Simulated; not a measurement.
# Re: other elements on the same sites, part 3 of 4

The structure type of Re is kept and its elements are changed: Re → Mo; Re → W. Wanted are volume, gap and formation energy of each.

DFT PBE, scalar-relativistic, plane waves, PAW. Earlier steps stand in the parts before.

## Step 9: Coarse relaxation (W)

Input file input.yaml:

```yaml
crystal:
  lattice:
    - [2.9147148567, 0.0, 0.0]
    - [-1.4573574283, 2.5242171107, 0.0]
    - [0.0, 0.0, 9.3953480253]
  atoms:
    - { symbol: W, position: [0.0, 0.0, 0.0] }
    - { symbol: W, position: [0.3333333333, 0.6666666667, 0.25] }
    - { symbol: W, position: [0.0, 0.0, 0.5] }
    - { symbol: W, position: [0.6666666667, 0.3333333333, 0.75] }
basis:
  ecutwfc: 420
kpoints:
  mp_grid: { grid: [6, 6, 2] }
hamiltonian:
  xc: pbe
scf:
  occupations: { method: gaussian, width: 0.1 }
output:
  forces: true
  stress: true
  eigenvalues: true
relax:
  adjacent_minimum: "off"
  f_tol: 0.05
  max_steps: 60
  cell: { stress_tol: 0.5 }
```

Command:

```bash
$ dft run input.yaml --threads 1 --pin off --max-ram 2560MiB --backend cpu --events-out ev --progress --plain --runs-dir out
```

The program printed:

```text
Warning: RAYON_NUM_THREADS=1 ignored (pool sized by the plan → 1); use --threads N
Engine: dft, aarch64-unknown-linux-gnu
Pseudopotentials: kind: paw
Pseudopotential: W, paw, valence charge 14, recommended cutoff 420 eV (normal), W.paw
Functional definition: PBE
  parameter kappa = 0.804
  parameter beta = 0.06672455060314922
  exchange = pbe_x(kappa = kappa, mu = beta*pi^2/3)
  correlation = pbe_c(beta = beta)
Crystal: 4 atoms, lattice volume = 69.125 Å³
Basis set: ecut = 420 eV, 1351 PW (Γ), exchange–correlation on 40×40×128 points (8 copies of the dense FFT grid, shifted against one another)
Bands: 34, of which v1, the nominal top of the filled ones, is band 28 counted from 1 (27 counted from 0)
Symmetry: 24 space group operations
Space group: P63/mmc (ITA 194), of the structure as read, at distance tolerance 4.1e-5 Å
k-points: 14 of 72
Non-local potential: W, projectors of the file, l = 0: 3, l = 1: 2, l = 2: 2, l = 3: 1
PAW form: soft (Blöchl's): semilocal exchange-correlation on the pseudo side does not see the compensation charge
PAW one-centre angular grid: W, 590 points (default); XC on 64 Gauss nodes
Initial density: superposition of atomic densities (neutral atoms: chi_scale 0, normalization atom), corrected by the library's trained network
Initial wavefunctions: pseudopotential atomic-orbital guess
Functional: x = pbe(κ = 0.804, μ = 0.2195149727645171), c = pbe(β = 0.06672455060314922)
SCF iter   1: F=—  HF=-41536.927566 eV  |F-HF|=—  |Δ(HF+E_count)|=         —  Δρ=6.32e-3  dr2=2.54e-2  ethr=1.77e-3  ⟨swp⟩=4.6  Hψ=1792  notcnv=0
preconditioner: auto → Kerker (q_TF=auto, 2.634 Å⁻¹)  [metal: Δε(μ)=0.023 eV  Ē_g=4.402 eV  σ=0.100 eV  W_gap=0.13  n_scr=24 (ndim 8)  ℏωp=21.9 eV  f_vac=0.000  D(μ)=10.19/eV (n_scr^D=176)]
SCF iter   2: F=—  HF=-41536.922154 eV  |F-HF|=—  |Δ(HF+E_count)|=   5.41e-3  Δρ=3.57e-3  dr2=8.41e-3  ethr=4.53e-5  ⟨swp⟩=1.1  Hψ=595  notcnv=0
SCF iter   3: F=—  HF=-41536.919688 eV  |F-HF|=—  |Δ(HF+E_count)|=   2.47e-3  Δρ=5.32e-4  dr2=1.82e-4  ethr=1.50e-5  ⟨swp⟩=2.0  Hψ=615  notcnv=0
SCF iter   4: F=—  HF=-41536.919632 eV  |F-HF|=—  |Δ(HF+E_count)|=   5.55e-5  Δρ=8.60e-5  dr2=4.32e-6  ethr=3.24e-7  ⟨swp⟩=2.1  Hψ=625  notcnv=0
SCF iter   5: F=—  HF=-41536.919586 eV  |F-HF|=—  |Δ(HF+E_count)|=   4.63e-5  Δρ=1.95e-5  dr2=2.16e-7  ethr=7.71e-9  ⟨swp⟩=2.0  Hψ=629  notcnv=0
SCF iter   6: F=-41536.919586 eV  HF=-41536.919586 eV  |F-HF|=1.53e-10  |Δ(HF+E_count)|=   2.45e-8  Δρ=3.19e-6  dr2=4.52e-9  ethr=1.79e-10  ⟨swp⟩=6.9  Hψ=1771  notcnv=0
SCF 1 converged in 6 iterations: F = -41536.919586 eV  dr2 = 4.52e-9
relax step   1: F+E_penalty+E_count = -41536.91958573 eV  Δ(F+E_penalty+E_count) = +0.000e0 eV  max|allowed force component| = 2.486e-17 eV/Å  Δτ_max = 0.0000 Å  P = -12.206 GPa  Ω = 69.125 Å³  (6 SCF iters, dr2 threshold 1.00e-7 eV, accepted)
Crystal: 4 atoms, lattice volume = 61.365 Å³
Basis set: ecut = 420 eV, 1195 PW (Γ), exchange–correlation on 40×40×128 points (8 copies of the dense FFT grid, shifted against one another)
Initial density: handed on by an earlier stage of this run
Initial wavefunctions: those handed on with the density
iter 1 solved again at ethr=7.33e-5 eV; its pass at ethr=3.10e-3 eV (dr2=4.10e-2 eV) is discarded
SCF iter   1: F=—  HF=-41536.870701 eV  |F-HF|=—  |Δ(HF+E_count)|=         —  Δρ=9.72e-3  dr2=4.11e-2  ethr=7.33e-5  ⟨swp⟩=1.1  Hψ=2670  notcnv=0
preconditioner: auto → Kerker (q_TF=auto, 2.687 Å⁻¹)  [metal: Δε(μ)=0.051 eV  Ē_g=5.018 eV  σ=0.100 eV  W_gap=0.28  n_scr=12 (ndim 8)  ℏωp=23.2 eV  f_vac=0.000  D(μ)=5.79/eV (n_scr^D=66)]
SCF iter   2: F=—  HF=-41536.863303 eV  |F-HF|=—  |Δ(HF+E_count)|=   7.40e-3  Δρ=5.68e-3  dr2=1.47e-2  ethr=7.33e-5  ⟨swp⟩=1.0  Hψ=476  notcnv=0
SCF iter   3: F=—  HF=-41536.859201 eV  |F-HF|=—  |Δ(HF+E_count)|=   4.10e-3  Δρ=5.72e-4  dr2=1.22e-4  ethr=2.62e-5  ⟨swp⟩=2.4  Hψ=713  notcnv=0
SCF iter   4: F=—  HF=-41536.859159 eV  |F-HF|=—  |Δ(HF+E_count)|=   4.13e-5  Δρ=8.32e-5  dr2=1.92e-6  ethr=2.18e-7  ⟨swp⟩=2.6  Hψ=911  notcnv=0
iter 5 did not close the SCF: its close was put off for the readings that it lacked (scf_convergence_deferred on its scf_iter line)
SCF iter   5: F=-41536.859159 eV  HF=-41536.859159 eV  |F-HF|=3.89e-9  |Δ(HF+E_count)|=   1.72e-7  Δρ=1.20e-5  dr2=4.97e-8  ethr=3.43e-9  ⟨swp⟩=1.4  Hψ=573  notcnv=0
SCF iter   6: F=-41536.859159 eV  HF=-41536.859159 eV  |F-HF|=7.42e-10  |Δ(HF+E_count)|=   9.02e-9  Δρ=2.33e-6  dr2=2.76e-9  ethr=8.87e-11  ⟨swp⟩=2.9  Hψ=1589  notcnv=0
SCF 2 converged in 6 iterations: F = -41536.859159 eV  dr2 = 2.76e-9
relax step   2: F+E_penalty+E_count = -41536.85915936 eV  Δ(F+E_penalty+E_count) = +6.043e-2 eV  max|allowed force component| = 5.493e-18 eV/Å  Δτ_max = 0.0000 Å  P = +22.557 GPa  Ω = 61.365 Å³  energy of the carried Pulay correction = +3.043e-3 eV  (6 SCF iters, dr2 threshold 4.00e-7 eV, rejected (line search))
Crystal: 4 atoms, lattice volume = 66.106 Å³
Basis set: ecut = 420 eV, 1303 PW (Γ), exchange–correlation on 40×40×128 points (8 copies of the dense FFT grid, shifted against one another)
iter 1 solved again at ethr=7.43e-6 eV; its pass at ethr=3.10e-3 eV (dr2=4.16e-3 eV) is discarded
SCF iter   1: F=—  HF=-41537.144363 eV  |F-HF|=—  |Δ(HF+E_count)|=         —  Δρ=2.94e-3  dr2=4.06e-3  ethr=7.43e-6  ⟨swp⟩=1.2  Hψ=2679  notcnv=0
preconditioner: auto → Kerker (q_TF=auto, 2.654 Å⁻¹)  [metal: Δε(μ)=0.067 eV  Ē_g=4.644 eV  σ=0.100 eV  W_gap=0.37  n_scr=24 (ndim 8)  ℏωp=22.4 eV  f_vac=0.000  D(μ)=7.15/eV (n_scr^D=84)]
SCF iter   2: F=—  HF=-41537.143944 eV  |F-HF|=—  |Δ(HF+E_count)|=   4.19e-4  Δρ=1.69e-3  dr2=1.37e-3  ethr=7.24e-6  ⟨swp⟩=1.1  Hψ=532  notcnv=0
SCF iter   3: F=—  HF=-41537.143648 eV  |F-HF|=—  |Δ(HF+E_count)|=   2.97e-4  Δρ=2.15e-4  dr2=3.15e-5  ethr=2.44e-6  ⟨swp⟩=2.2  Hψ=720  notcnv=0
SCF iter   4: F=—  HF=-41537.143606 eV  |F-HF|=—  |Δ(HF+E_count)|=   4.16e-5  Δρ=3.59e-5  dr2=6.36e-7  ethr=5.62e-8  ⟨swp⟩=2.0  Hψ=632  notcnv=0
SCF iter   5: F=—  HF=-41537.143606 eV  |F-HF|=—  |Δ(HF+E_count)|=   8.75e-8  Δρ=5.75e-6  dr2=1.91e-8  ethr=1.14e-9  ⟨swp⟩=2.1  Hψ=629  notcnv=0
SCF iter   6: F=-41537.143606 eV  HF=-41537.143606 eV  |F-HF|=1.46e-11  |Δ(HF+E_count)|=  2.98e-10  Δρ=9.09e-7  dr2=3.23e-10  ethr=7.14e-12  ⟨swp⟩=5.2  Hψ=1625  notcnv=0
SCF 3 converged in 6 iterations: F = -41537.143606 eV  dr2 = 3.23e-10
relax step   3: F+E_penalty+E_count = -41537.14360631 eV  Δ(F+E_penalty+E_count) = -2.240e-1 eV  max|allowed force component| = 1.908e-17 eV/Å  Δτ_max = 0.0000 Å  P = -0.985 GPa  Ω = 66.106 Å³  energy of the carried Pulay correction = +1.150e-3 eV  (6 SCF iters, accepted)
Crystal: 4 atoms, lattice volume = 64.218 Å³
Basis set: ecut = 420 eV, 1281 PW (Γ), exchange–correlation on 40×40×128 points (8 copies of the dense FFT grid, shifted against one another)
iter 1 solved again at ethr=9.97e-5 eV; its pass at ethr=3.10e-3 eV (dr2=5.58e-2 eV) is discarded
SCF iter   1: F=—  HF=-41537.240776 eV  |F-HF|=—  |Δ(HF+E_count)|=         —  Δρ=1.03e-2  dr2=5.82e-2  ethr=9.97e-5  ⟨swp⟩=1.1  Hψ=2450  notcnv=0
preconditioner: auto → Kerker (q_TF=auto, 2.667 Å⁻¹)  [metal: Δε(μ)=0.031 eV  Ē_g=4.801 eV  σ=0.100 eV  W_gap=0.17  n_scr=14 (ndim 8)  ℏωp=22.7 eV  f_vac=0.000  D(μ)=5.51/eV (n_scr^D=66)]
SCF iter   2: F=—  HF=-41537.227985 eV  |F-HF|=—  |Δ(HF+E_count)|=   1.28e-2  Δρ=5.73e-3  dr2=1.80e-2  ethr=9.97e-5  ⟨swp⟩=1.0  Hψ=476  notcnv=0
SCF iter   3: F=—  HF=-41537.222088 eV  |F-HF|=—  |Δ(HF+E_count)|=   5.90e-3  Δρ=8.94e-4  dr2=8.12e-4  ethr=3.21e-5  ⟨swp⟩=2.5  Hψ=645  notcnv=0
SCF iter   4: F=—  HF=-41537.221984 eV  |F-HF|=—  |Δ(HF+E_count)|=   1.03e-4  Δρ=3.50e-4  dr2=4.73e-5  ethr=1.45e-6  ⟨swp⟩=2.1  Hψ=585  notcnv=0
SCF iter   5: F=—  HF=-41537.221990 eV  |F-HF|=—  |Δ(HF+E_count)|=   5.39e-6  Δρ=3.51e-5  dr2=5.37e-7  ethr=8.45e-8  ⟨swp⟩=1.8  Hψ=614  notcnv=0
SCF iter   6: F=-41537.221990 eV  HF=-41537.221990 eV  |F-HF|=1.31e-8  |Δ(HF+E_count)|=   4.05e-8  Δρ=6.91e-6  dr2=2.69e-8  ethr=7.14e-10  ⟨swp⟩=6.4  Hψ=1903  notcnv=0
SCF 4 converged in 6 iterations: F = -41537.221990 eV  dr2 = 2.69e-8
relax step   4: F+E_penalty+E_count = -41537.22198980 eV  Δ(F+E_penalty+E_count) = -7.838e-2 eV  max|allowed force component| = 2.660e-17 eV/Å  Δτ_max = 0.0000 Å  P = +8.319 GPa  Ω = 64.218 Å³  energy of the carried Pulay correction = +1.910e-3 eV  (6 SCF iters, dr2 threshold 4.00e-7 eV, accepted)
Crystal: 4 atoms, lattice volume = 65.107 Å³
Basis set: ecut = 420 eV, 1305 PW (Γ), exchange–correlation on 40×40×128 points (8 copies of the dense FFT grid, shifted against one another)
iter 1 solved again at ethr=6.52e-7 eV; its pass at ethr=3.10e-3 eV (dr2=3.65e-4 eV) is discarded
SCF iter   1: F=—  HF=-41537.257922 eV  |F-HF|=—  |Δ(HF+E_count)|=         —  Δρ=7.47e-4  dr2=3.66e-4  ethr=6.52e-7  ⟨swp⟩=2.1  Hψ=2586  notcnv=0
preconditioner: auto → Kerker (q_TF=auto, 2.661 Å⁻¹)  [metal: Δε(μ)=0.015 eV  Ē_g=4.738 eV  σ=0.100 eV  W_gap=0.08  n_scr=14 (ndim 8)  ℏωp=22.5 eV  f_vac=0.000  D(μ)=5.65/eV (n_scr^D=66)]
SCF iter   2: F=—  HF=-41537.257885 eV  |F-HF|=—  |Δ(HF+E_count)|=   3.75e-5  Δρ=3.91e-4  dr2=6.96e-5  ethr=6.52e-7  ⟨swp⟩=1.3  Hψ=495  notcnv=0
SCF iter   3: F=—  HF=-41537.257866 eV  |F-HF|=—  |Δ(HF+E_count)|=   1.91e-5  Δρ=9.73e-5  dr2=1.12e-5  ethr=1.24e-7  ⟨swp⟩=2.0  Hψ=631  notcnv=0
SCF iter   4: F=—  HF=-41537.257864 eV  |F-HF|=—  |Δ(HF+E_count)|=   1.98e-6  Δρ=2.84e-5  dr2=5.54e-7  ethr=1.99e-8  ⟨swp⟩=1.9  Hψ=571  notcnv=0
SCF iter   5: F=-41537.257863 eV  HF=-41537.257863 eV  |F-HF|=4.67e-9  |Δ(HF+E_count)|=   1.62e-7  Δρ=4.85e-6  dr2=1.20e-8  ethr=7.14e-10  ⟨swp⟩=5.2  Hψ=1635  notcnv=0
SCF 5 converged in 5 iterations: F = -41537.257863 eV  dr2 = 1.20e-8
relax step   5: F+E_penalty+E_count = -41537.25786339 eV  Δ(F+E_penalty+E_count) = -3.587e-2 eV  max|allowed force component| = 3.123e-17 eV/Å  Δτ_max = 0.0000 Å  P = +4.246 GPa  Ω = 65.107 Å³  energy of the carried Pulay correction = +1.561e-3 eV  (5 SCF iters, dr2 threshold 4.00e-7 eV, accepted)
Crystal: 4 atoms, lattice volume = 66.227 Å³
iter 1 solved again at ethr=2.46e-5 eV; its pass at ethr=3.10e-3 eV (dr2=1.38e-2 eV) is discarded
SCF iter   1: F=—  HF=-41537.293120 eV  |F-HF|=—  |Δ(HF+E_count)|=         —  Δρ=4.52e-3  dr2=1.38e-2  ethr=2.46e-5  ⟨swp⟩=1.3  Hψ=2380  notcnv=0
preconditioner: auto → Kerker (q_TF=auto, 2.653 Å⁻¹)  [metal: Δε(μ)=0.027 eV  Ē_g=4.676 eV  σ=0.100 eV  W_gap=0.15  n_scr=14 (ndim 8)  ℏωp=22.4 eV  f_vac=0.000  D(μ)=4.26/eV (n_scr^D=52)]
SCF iter   2: F=—  HF=-41537.290072 eV  |F-HF|=—  |Δ(HF+E_count)|=   3.05e-3  Δρ=2.46e-3  dr2=3.66e-3  ethr=2.46e-5  ⟨swp⟩=1.1  Hψ=477  notcnv=0
SCF iter   3: F=—  HF=-41537.288798 eV  |F-HF|=—  |Δ(HF+E_count)|=   1.27e-3  Δρ=4.68e-4  dr2=2.77e-4  ethr=6.53e-6  ⟨swp⟩=2.2  Hψ=623  notcnv=0
SCF iter   4: F=—  HF=-41537.288837 eV  |F-HF|=—  |Δ(HF+E_count)|=   3.85e-5  Δρ=1.53e-4  dr2=1.01e-5  ethr=4.95e-7  ⟨swp⟩=2.1  Hψ=579  notcnv=0
SCF iter   5: F=-41537.288835 eV  HF=-41537.288835 eV  |F-HF|=5.94e-9  |Δ(HF+E_count)|=   1.56e-6  Δρ=1.63e-5  dr2=9.60e-8  ethr=7.14e-10  ⟨swp⟩=4.9  Hψ=2173  notcnv=0
SCF 6 converged in 5 iterations: F = -41537.288835 eV  dr2 = 9.60e-8
relax step   6: F+E_penalty+E_count = -41537.28883528 eV  Δ(F+E_penalty+E_count) = -3.097e-2 eV  max|allowed force component| = 1.966e-17 eV/Å  Δτ_max = 0.0000 Å  P = -0.081 GPa  Ω = 66.227 Å³  energy of the carried Pulay correction = +1.137e-3 eV  (5 SCF iters, dr2 threshold 4.00e-7 eV, accepted)
Basis set: ecut = 420 eV, 1305 PW (Γ), exchange–correlation on 40×40×144 points (8 copies of the dense FFT grid, shifted against one another)
Initial wavefunctions: pseudopotential atomic-orbital guess (no wavefunctions were taken with the density)
iter 1 solved again at ethr=7.85e-9 eV; its pass at ethr=3.10e-3 eV (dr2=4.40e-6 eV) is discarded
SCF iter   1: F=—  HF=-41537.288008 eV  |F-HF|=—  |Δ(HF+E_count)|=         —  Δρ=2.37e-4  dr2=3.43e-6  ethr=7.85e-9  ⟨swp⟩=3.6  Hψ=3279  notcnv=0
preconditioner: auto → none  [insulator: Δε(μ)=0.161 eV  Ē_g=4.680 eV  σ=0.100 eV  W_gap=0.52  n_scr=14 (ndim 8)  ℏωp=22.4 eV  f_vac=0.000  D(μ)=4.35/eV (n_scr^D=52)  ε∞_Penn≈23.8]
SCF iter   2: F=—  HF=-41537.288028 eV  |F-HF|=—  |Δ(HF+E_count)|=   1.97e-5  Δρ=1.16e-4  dr2=7.55e-7  ethr=6.12e-9  ⟨swp⟩=1.0  Hψ=476  notcnv=0
SCF iter   3: F=—  HF=-41537.288033 eV  |F-HF|=—  |Δ(HF+E_count)|=   5.49e-6  Δρ=6.84e-6  dr2=1.16e-8  ethr=1.35e-9  ⟨swp⟩=2.9  Hψ=878  notcnv=0
iter 4 did not close the SCF: its close was put off for the readings that it lacked (scf_convergence_deferred on its scf_iter line)
SCF iter   4: F=-41537.288033 eV  HF=-41537.288033 eV  |F-HF|=1.24e-10  |Δ(HF+E_count)|=   1.31e-8  Δρ=1.86e-6  dr2=1.12e-9  ethr=2.07e-11  ⟨swp⟩=2.4  Hψ=726  notcnv=0
iter 5 did not close the SCF: its close was put off for the readings that it lacked (scf_convergence_deferred on its scf_iter line)
SCF iter   5: F=-41537.288033 eV  HF=-41537.288033 eV  |F-HF|=3.64e-11  |Δ(HF+E_count)|=  6.69e-10  Δρ=4.13e-7  dr2=9.63e-11  ethr=1.99e-12  ⟨swp⟩=2.4  Hψ=626  notcnv=0
SCF iter   6: F=-41537.288033 eV  HF=-41537.288033 eV  |F-HF|=2.18e-11  |Δ(HF+E_count)|=  7.28e-12  Δρ=4.91e-8  dr2=1.02e-12  ethr=1.00e-12  ⟨swp⟩=2.0  Hψ=1148  notcnv=0
SCF 7 converged in 6 iterations: F = -41537.288033 eV  dr2 = 1.02e-12
relax step   7: F+E_penalty+E_count = -41537.28803312 eV  Δ(F+E_penalty+E_count) = +8.022e-4 eV  max|allowed force component| = 2.544e-17 eV/Å  Δτ_max = 0.0000 Å  P = -0.086 GPa  Ω = 66.227 Å³  stress off target by 4.12e-1 GPa  SCF on the basis re-selected at this cell (its energy is not comparable with the rows above)  (6 SCF iters)
basis re-selected at this cell: Δ(F+E_penalty+E_count) = +8.022e-4 eV, ΔP = -0.005 GPa vs the last step (what re-selecting the basis moved, of the pressure what is left beyond the Pulay correction that the steps carried, after the strain that the cell walked since its last selection, with what the two solves' SCF thresholds leave and, on support functions, any second-order correction that the steps lacked; it is no measure of the basis error at this ecutwfc). The dense FFT grid was sized anew with the basis: this SCF ran on 20×20×72 points, the steps before it on 20×20×64, so part of this shift can come from that change (see relax.cell in the input reference). This SCF's stress stands 4.12e-1 GPa from its target on what of the cell is left free (relax.cell.stress_tol is 5.00e-1 GPa) and its largest allowed force component is 2.54e-17 eV/Å (relax.f_tol is 5.00e-2 eV/Å): within both
SCF converged after 6 iterations
Free energy (F): -41537.288033 eV
Harris-Foulkes:  -41537.288033 eV  (|F-HF|=2.18e-11)
Internal energy: -41537.266284 eV  (E = F + TS)
E sigma→0 (E₀):  -41537.277158 eV
Entropy (-TS):   -0.021749 eV (-5.437 meV/atom)
Fermi energy:    21.177366 eV
--- Per-component energies (eV) ---
  E_band       = -380.863328
  E_kinetic    = 1795.591266
  E_local      = -2532.002504  (includes V_loc(G=0)·N_el)
  E_nonlocal   = 2.350619
  E_hartree    = 902.445431
  E_xc         = -1065.652745
  E_vxc        = -952.393211  (∫ρ·V_xc dr)
  E_paw        = -34249.544517  (= ΣΔE_a)
  E_vpaw       = -499.300137  (= ΣTr[D̂ρ^β])
  E_aug_tail   = -0.000235  (compensation charges beyond the density's cutoff)
  E_ewald      = -6390.453598
  E_smearing   = -0.021749  (= −TS)
  E_closure    = 0.000000  (closes the sum)
  Σ components = -41537.288033   (vs F -41537.288033, Δ=0.00e0)
--- Forces (eV/Å), atoms counted from 1 ---
  atom   1  W     -0.00000000     0.00000000    -0.00000000
  atom   2  W     -0.00000000    -0.00000000     0.00000000
  atom   3  W     -0.00000000    -0.00000000     0.00000000
  atom   4  W      0.00000000     0.00000000     0.00000000
  max |Σ_I F_I| component: 9.25e-18 eV/Å
--- Stress (GPa, compression-positive) ---
       -0.335664       0.000000       0.000000
        0.000000      -0.335664       0.000000
        0.000000       0.000000       0.412430
  P = ⅓ Tr σ = -0.0863 GPa (-0.863 kbar)
--- Band table (eV; the first three rows and the last of 14) ---
  k-point 0: bands = ["-52.5646", "-52.5420", "-52.5089", "-52.4860", "-17.3038", "-16.8813", "-16.8435", "-16.3949", "-16.2415", "-16.2415", "-16.2047", "-16.2047", "-16.1813", "-16.1813", "-16.1441", "-16.1441", "12.1447", "14.0861", "14.1031", "15.3325", "19.0641", "19.1000", "19.5772", "20.5950", "20.5950", "20.7289", "20.7289", "20.9336", "21.0013", "21.0013", "21.1689", "21.1689", "23.3441", "23.3441"]
  k-point 1: bands = ["-52.5555", "-52.5555", "-52.4952", "-52.4952", "-17.1773", "-17.1773", "-16.5345", "-16.5345", "-16.2283", "-16.2283", "-16.2283", "-16.2283", "-16.1574", "-16.1574", "-16.1574", "-16.1574", "12.7220", "12.7220", "15.1240", "15.1240", "19.3264", "19.3264", "19.9116", "19.9116", "20.7048", "20.7048", "20.7048", "20.7048", "21.0182", "21.0182", "21.0182", "21.0182", "23.6810", "23.6810"]
  k-point 2: bands = ["-52.5371", "-52.5182", "-52.4851", "-52.4660", "-17.2120", "-16.8734", "-16.8421", "-16.5192", "-16.4632", "-16.4370", "-16.4191", "-16.4032", "-16.3184", "-16.2700", "-16.2467", "-16.1977", "13.2212", "15.0613", "15.0750", "16.4083", "18.6306", "18.8324", "19.3026", "19.6409", "19.7734", "20.1590", "20.4139", "21.0596", "21.5548", "21.5603", "22.0229", "22.0298", "22.1458", "22.5500"]
  k-point 13: bands = ["-52.4342", "-52.4342", "-52.4009", "-52.4009", "-17.0764", "-17.0764", "-17.0403", "-17.0403", "-16.9473", "-16.9473", "-16.9209", "-16.9209", "-16.6037", "-16.6037", "-16.5802", "-16.5802", "17.4176", "17.4176", "18.0156", "18.0156", "18.3982", "18.3982", "18.5560", "18.5560", "19.7451", "19.7451", "19.7596", "19.7596", "21.6664", "21.6664", "22.6225", "22.6225", "24.9874", "24.9874"]
--- Relaxed structure (6 steps of the walk, 5 accepted, 1 SCFs on fresh bases) ---
  F+E_penalty+E_count = -41537.28803312 eV   max|allowed force component| = 2.544e-17 eV/Å   (the final SCF, on the basis selected at the relaxed cell)
  cell:  # Å, volume = 66.2268 Å³
    - [2.785986353756676, -2.75925981598681e-11, 0.0]
    - [-1.392993176854442, 2.4127349569638574, 0.0]
    - [0.0, 0.0, 9.852472808009415]
  atoms:
    - { symbol: W, position: [1.0825341729013665e-34, 1.955139065330392e-34, 1.708230090041236e-36] }
    - { symbol: W, position: [0.33333333333333337, 0.6666666666666667, 0.25] }
    - { symbol: W, position: [1.4158442316191652e-34, 2.7181201639948915e-34, 0.5] }
    - { symbol: W, position: [0.6666666666666666, 0.3333333333333333, 0.75] }
```

It took 12 s on 1 thread of Arm Neoverse V1, shared host; peak memory 0.32 GiB.

Relaxation path:

```
step  energy from step 1 (eV/cell)  largest force component (eV/Å)  pressure (GPa)  volume (Å³)
   1                        0.0000                          0.0000          -12.21        69.13
   2                        0.0604                          0.0000           22.56        61.36
   3                       -0.2240                          0.0000           -0.98        66.11
   4                       -0.3024                          0.0000            8.32        64.22
   5                       -0.3383                          0.0000            4.25        65.11
   6                       -0.3692                          0.0000           -0.08        66.23
   7                       -0.3684                          0.0000           -0.09        66.23
```

Step 1 is the start. Step 7 repeats the geometry before it on a plane-wave basis chosen anew for that cell, so its energy need not be comparable with the rows above. Step 2 was tried and not accepted.

|  | before | after | change |
| --- | --- | --- | --- |
| a (Å) | 2.915 | 2.786 | -4.4 % |
| b (Å) | 2.915 | 2.786 | -4.4 % |
| c (Å) | 9.395 | 9.852 | +4.9 % |
| volume (Å³/atom) | 17.28 | 16.56 | -4.2 % |
| shortest distance (Å) | 2.889 | 2.786 | -3.6 % |
| space group (0.01 Å) | P6_3/mmc | P6_3/mmc | same |

Forces and stress were held to the start's 24 operations: a distortion of lower symmetry was not tested.

(Part 3 of 4 ends here.)
